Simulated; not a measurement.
# ZrB (Fm-3m): band structure with r2SCAN

Aim: the band structure of ZrB with r2SCAN.

All numbers are computed with an electronic-structure code; they aren't measurements. Logs are shortened: lines on timing, memory, paths and dates and some standing lists are left out, and cuts for length are marked.

## 1. Starting point

The structure is cubic, space group Fm-3m (No. 225). The conventional cell has a = 4.650 Å, b = 4.650 Å, c = 4.650 Å, α = 90.00°, β = 90.00°, γ = 90.00°. Zr (site symmetry m-3m) has 6 B at 2.33 Å as nearest neighbours. B (site symmetry m-3m) is surrounded by 6 Zr at 2.33 Å.

## 2. Band structure, r2SCAN, spin-orbit coupling, no magnetisation

File input.yaml:

```yaml
crystal:
  lattice:
    - [0.0, 2.325, 2.325]
    - [2.325, 0.0, 2.325]
    - [2.325, 2.325, 0.0]
  atoms:
    - { symbol: Zr, position: [0.0, 0.0, 0.0] }
    - { symbol: B, position: [0.5, 0.5, 0.5] }
hamiltonian:
  xc: r2scan
  pseudopotentials: { kind: paw_fr }
magnetization:
  noncollinear: true
  spin_orbit: true
kpoints:
  mp_grid: { grid: [7, 7, 7] }
  band_path:
    path:
      - [[0.0, 0.0, 0.0], [0.5, 0.0, 0.5], [0.5, 0.25, 0.75], [0.375, 0.375, 0.75], [0.0, 0.0, 0.0], [0.5, 0.5, 0.5], [0.625, 0.25, 0.625], [0.5, 0.25, 0.75], [0.5, 0.5, 0.5], [0.375, 0.375, 0.75]]
      - [[0.625, 0.25, 0.625], [0.5, 0.0, 0.5]]
    npoints: 14
scf:
  occupations: { method: fermi_dirac, width: 0.05 }
  n_extra_bands: 6
output:
  forces: true
  stress: true
  eigenvalues: true
  fatbands: true
  write_density: true
  write_potential: true
  elf: true
  volumetric_format: npy
```

Potentials or basis: built-in PAW.

The run is started by

```console
$ dft run input.yaml --threads 2 --pin off --max-ram 5632MiB --backend cpu --events-out ev --progress --plain --runs-dir out
```

Output:

```text
Warning: RAYON_NUM_THREADS=2 ignored (pool sized by the plan → 2); use --threads N
scf.n_extra_bands = 6 over 15 filled bands (N_el = 15.0): the run solves 21 bands
Engine: dft, x86_64-unknown-linux-gnu
Pseudopotentials: kind: paw_fr
Pseudopotential: Zr, paw_fr, valence charge 12, recommended cutoff 500 eV (meta_gga), Zr.paw#standard-fr
Pseudopotential: B, paw_fr, valence charge 3, recommended cutoff 500 eV (meta_gga), B.paw#standard-fr
Functional definition: r2SCAN
  parameter k0 = 0.174
  parameter k1 = 0.065
  parameter a1 = 4.9479
  exchange = r2scan_x(k0 = k0, k1 = k1, a1 = a1)
  correlation = r2scan_c
non-collinear run that drives no moment, with spin-orbit: no starting moment large enough to seed its density (crystal.atoms[].spin), no starting occupations that ask for one, no magnetisation constraint and no magnetic field, so the semilocal B_xc is pinned to zero
Crystal: 2 atoms, lattice volume = 25.136 Å³
Basis set: ecut = 500 eV, 609 PW (Γ), exchange–correlation on 96×96×96 points (64 copies of the dense FFT grid, shifted against one another)
Bands: 21, of which v1, the nominal top of the filled ones, is band 15 counted from 1 (14 counted from 0)
Symmetry: 48 space group operations + 48 with time reversal
Magnetic group: BNS 225.117 (UNI 1619), of the structure as read, at distance tolerance 2.9e-5 Å
k-points: 20 of 343
Projection manifold: j_resolved (fully-relativistic pseudo-atomic orbitals)
Non-local potential: Zr, projectors of the file, l = 0: 3, l = 1: 4, l = 2: 4, l = 3: 4
Non-local potential: B, projectors of the file, l = 0: 2, l = 1: 4, l = 2: 2
PAW form: soft (Blöchl's): semilocal exchange-correlation on the pseudo side does not see the compensation charge
PAW frozen core: Zr, regenerated for the run's functional (the file was generated under x = pbe(κ = 0.804, μ = 0.2195149727645171), c = pbe(β = 0.06672455060314922))
PAW frozen core: B, regenerated for the run's functional (the file was generated under x = pbe(κ = 0.804, μ = 0.2195149727645171), c = pbe(β = 0.06672455060314922))
PAW one-centre angular grid: Zr, 590 points (default); XC on 224 Gauss nodes
PAW one-centre angular grid: B, 302 points (default); XC on 160 Gauss nodes
Initial density: superposition of atomic densities (chi_scale 0.1, normalization cell, long waves kept (reshape's long-wave potential 0.00 eV rms))
Initial wavefunctions: pseudopotential atomic-orbital guess
Functional: x = r2scan, c = r2scan; τ floored in thin density (d = 2e-4 eV/Å³)
SCF iter   1: F=—  HF=-4347.248003 eV  |F-HF|=—  |Δ(HF+E_count)|=         —  Δρ=6.44e-2  dr2=1.54e0  dr2_τ=4.37e-2  dr2_m=0.00e0 (ungated)  ethr=3.10e-3  |M|=0.00e0 ∫|m|=0.00e0 μB  |m|>n=0.0e0 m-floor=0.0e0 τ_xc=0.0e0  β_m=0.30  ⟨swp⟩=5.7  Hψ=2120  notcnv=0
preconditioner: auto → none  [insulator: Δε(μ)=0.215 eV  Ē_g=17.800 eV  σ=0.050 eV  W_gap=0.55  n_scr=8 (ndim 8)  ℏωp=26.7 eV  f_vac=0.000  D(μ)=1.51/eV (n_scr^D=14)  ε∞_Penn≈3.3]
SCF iter   2: F=—  HF=-4346.983655 eV  |F-HF|=—  |Δ(HF+E_count)|=   2.64e-1  Δρ=2.58e-2  dr2=1.72e-1  dr2_τ=5.06e-3  dr2_m=0.00e0 (ungated)  ethr=3.10e-3  |M|=0.00e0 ∫|m|=0.00e0 μB  |m|>n=0.0e0 m-floor=0.0e0 τ_xc=0.0e0  β_m=0.37  ⟨swp⟩=2.6  Hψ=883  notcnv=0  defer=30
SCF iter   3: F=—  HF=-4346.970137 eV  |F-HF|=—  |Δ(HF+E_count)|=   1.35e-2  Δρ=1.02e-2  dr2=9.45e-3  dr2_τ=3.44e-4  dr2_m=0.00e0 (ungated)  ethr=1.15e-3  |M|=0.00e0 ∫|m|=0.00e0 μB  |m|>n=0.0e0 m-floor=0.0e0 τ_xc=0.0e0  β_m=0.65  ⟨swp⟩=2.0  Hψ=622  notcnv=0  defer=30
SCF iter   4: F=—  HF=-4346.978554 eV  |F-HF|=—  |Δ(HF+E_count)|=   8.42e-3  Δρ=1.36e-3  dr2=2.18e-4  dr2_τ=4.33e-6  dr2_m=0.00e0 (ungated)  ethr=6.30e-5  |M|=0.00e0 ∫|m|=0.00e0 μB  |m|>n=0.0e0 m-floor=0.0e0 τ_xc=0.0e0  β_m=0.58  ⟨swp⟩=2.6  Hψ=755  notcnv=0  defer=30
SCF iter   5: F=—  HF=-4346.978735 eV  |F-HF|=—  |Δ(HF+E_count)|=   1.81e-4  Δρ=4.83e-4  dr2=2.73e-5  dr2_τ=3.89e-7  dr2_m=0.00e0 (ungated)  ethr=1.45e-6  |M|=0.00e0 ∫|m|=0.00e0 μB  |m|>n=0.0e0 m-floor=0.0e0 τ_xc=0.0e0  β_m=0.79  ⟨swp⟩=2.3  Hψ=668  notcnv=0  defer=30
SCF iter   6: F=—  HF=-4346.978761 eV  |F-HF|=—  |Δ(HF+E_count)|=   2.57e-5  Δρ=3.72e-5  dr2=1.00e-7  dr2_τ=1.36e-8  dr2_m=0.00e0 (ungated)  ethr=1.82e-7  |M|=0.00e0 ∫|m|=0.00e0 μB  |m|>n=0.0e0 m-floor=0.0e0 τ_xc=0.0e0  β_m=0.86  ⟨swp⟩=2.2  Hψ=664  notcnv=0  defer=30
SCF iter   7: F=-4346.978761 eV  HF=-4346.978761 eV  |F-HF|=1.20e-9  |Δ(HF+E_count)|=   1.31e-7  Δρ=3.99e-6  dr2=3.32e-9  dr2_τ=3.38e-11  dr2_m=0.00e0 (ungated)  ethr=6.67e-10  |M|=0.00e0 ∫|m|=0.00e0 μB  |m|>n=0.0e0 m-floor=0.0e0 τ_xc=0.0e0  ⟨swp⟩=13.9  Hψ=3009  notcnv=0
SCF 1 converged in 7 iterations: F = -4346.978761 eV  dr2 = 3.32e-9
NSCF: frozen V_eff on 142 k-points
SCF converged after 7 iterations
Magnetization: |M| = 0.0000 μB,  M = (+0.0000, +0.0000, +0.0000) μB
Absolute magnetization: 0.0000 μB (∫|m|)
  site 0: m = (+0.0000, +0.0000, +0.0000) μB, |m| = 0.0000 μB  (R = 0.96 Å)
  site 1: m = (+0.0000, +0.0000, +0.0000) μB, |m| = 0.0000 μB  (R = 0.96 Å)
Free energy (F): -4346.978761 eV
Harris-Foulkes:  -4346.978761 eV  (|F-HF|=1.20e-9)
Internal energy: -4346.963872 eV  (E = F + TS)
E sigma→0 (E₀):  -4346.971316 eV
Entropy (-TS):   -0.014889 eV (-7.445 meV/atom)
Fermi energy:    14.481573 eV
--- Per-component energies (eV) ---
  E_band       = -52.316419
  E_kinetic    = 388.081864
  E_local      = -559.711531  (includes V_loc(G=0)·N_el)
  E_nonlocal   = 92.025977
  E_hartree    = 176.599876
  E_xc         = -189.844078
  E_vxc        = -256.300294  (∫ρ·V_xc dr)
  E_paw        = -3046.306067  (= ΣΔE_a)
  E_vpaw       = -84.139556  (= ΣTr[D̂ρ^β])
  E_aug_tail   = 0.000009  (compensation charges beyond the density's cutoff)
  E_vtau       = 14.527910  (kinetic-family band-sum trace: ∫τ·v_τ [+ j·A + Jᵃ·Aᵃ] dr)
  E_ewald      = -1207.626524
  E_core_change = -0.183397  (= ΣΔE_core)
  E_smearing   = -0.014889  (= −TS)
  E_closure    = 0.000000  (closes the sum)
  Σ components = -4346.978761   (vs F -4346.978761, Δ=0.00e0)
--- Forces (eV/Å), atoms counted from 1 ---
  atom   1  Zr    -0.00000000     0.00000000    -0.00000000
  atom   2  B     -0.00000000    -0.00000000     0.00000000
  max |Σ_I F_I| component: 3.58e-27 eV/Å
--- Stress (GPa, compression-positive) ---
       36.428193       0.000000       0.000000
       -0.000000      36.428193      -0.000000
        0.000000       0.000000      36.428193
  P = ⅓ Tr σ = 36.4282 GPa (364.282 kbar)
--- Band table (eV; the first three rows and the last of 20) ---
  k-point 0: bands = ["-33.8268", "-33.8268", "-12.0749", "-12.0749", "-10.3115", "-10.3115", "-10.3115", "-10.3115", "5.6441", "5.6441", "16.7097", "16.7097", "16.7097", "16.7097", "16.7818", "16.7818", "18.4268", "18.4268", "18.4268", "18.4268", "18.5115"]
  k-point 1: bands = ["-33.8024", "-33.8024", "-12.1493", "-12.1493", "-10.4592", "-10.4592", "-10.3304", "-10.3304", "6.2155", "6.2155", "15.2518", "15.2518", "15.7241", "15.7241", "15.7602", "15.7602", "17.5027", "17.5027", "17.5240", "17.5240", "19.2101"]
  k-point 2: bands = ["-33.7472", "-33.7472", "-12.3410", "-12.3410", "-10.7414", "-10.7414", "-10.3723", "-10.3723", "7.6633", "7.6633", "13.1341", "13.1341", "14.0374", "14.0374", "14.0647", "14.0647", "18.8321", "18.8321", "18.8455", "18.8455", "19.9852"]
  k-point 19: bands = ["-33.6551", "-33.6551", "-12.5575", "-12.5575", "-10.9954", "-10.9954", "-10.7375", "-10.7375", "8.6261", "8.6261", "12.7615", "12.7615", "13.5902", "13.5902", "14.0804", "14.0804", "19.3019", "19.3019", "20.4589", "20.4589", "22.1230"]
```

bands.tsv:

```text
[... 163 lines left out ...]
```

fatbands.tsv:

```text
# ik	k_distance	band	e_minus_ef	zr0_l0_4S_j1half	zr0_l0_5S_j1half	zr0_l1_4P_j1half	zr0_l1_4P_j3half	zr0_l2_4D_j3half	zr0_l2_4D_j5half	b1_l0_2S_j1half	b1_l1_2P_j1half	b1_l1_2P_j3half
# fermi_ev = 14.481573
# lock_threshold_ev = 1e-12
# [0, 0, 0] at k_distance = 0.000000
[... 16 lines left out ...]
0	0.000000	3	-26.556518	0.000000	0.000000	0.985570	0.000000	0.000000	0.000000	0.000000	0.014350	0.000000
0	0.000000	4	-24.793084	0.000000	0.000000	0.000000	0.984106	0.000000	0.000000	0.000000	0.000000	0.015820
0	0.000000	5	-24.793084	0.000000	0.000000	0.000000	0.984106	0.000000	0.000000	0.000000	0.000000	0.015820
[... 1880 lines left out ...]
89	6.106014	17	4.003209	0.000768	0.044217	0.002766	0.007076	0.166597	0.254678	0.028637	0.154698	0.309610
89	6.106014	18	6.454188	0.000000	0.000019	0.000713	0.001672	0.366659	0.512660	0.000053	0.033086	0.067567
89	6.106014	19	6.454188	0.000000	0.000019	0.000713	0.001672	0.366659	0.512660	0.0000
```

Run time: 8.7 s. Hardware: 2 threads of Intel Xeon Platinum 8488C (Sapphire Rapids), shared host; peak memory 0.51 GiB.

Results:

* Free energy: -4346.9788 eV
* Pressure: 36.4 GPa
* Band gap on the k mesh: none (metal or under the smearing width)

Levels at the corners of the path, in eV from the Fermi level:
```csv
point,band 12,band 13,band 14,band 15,band 16,band 17,band 18,band 19,band 20,band 21
Γ,2.23,2.23,2.23,2.30,2.30,3.95,3.95,3.95,3.95,4.03
X,-1.01,-0.35,-0.35,2.65,2.65,2.80,2.80,5.76,5.76,7.41
W,-1.04,-0.96,-0.96,-0.88,-0.88,5.61,5.61,5.63,5.63,7.46
K,-1.75,-0.74,-0.74,0.33,0.33,3.53,3.53,6.55,6.55,7.81
Γ,2.23,2.23,2.23,2.30,2.30,3.95,3.95,3.95,3.95,4.03
L,-3.97,-1.44,-1.44,-1.41,-1.41,6.24,6.24,6.25,6.25,7.96
U,-1.75,-0.74,-0.74,0.33,0.33,3.53,3.53,6.55,6.55,7.81
W,-1.04,-0.96,-0.96,-0.88,-0.88,5.61,5.61,5.63,5.63,7.46
L,-3.97,-1.44,-1.44,-1.41,-1.41,6.24,6.24,6.25,6.25,7.96
K,-1.75,-0.74,-0.74,0.33,0.33,3.53,3.53,6.55,6.55,7.81
U,-1.75,-0.74,-0.74,0.33,0.33,3.53,3.53,6.55,6.55,7.81
X,-1.01,-0.35,-0.35,2.65,2.65,2.80,2.80,5.76,5.76,7.41
```

Caveat: the pressure on the cell as given is tens of GPa; the PAW data sets come from PBE, with cores solved anew for the run's functional, which leaves a small shift of forces and pressure.
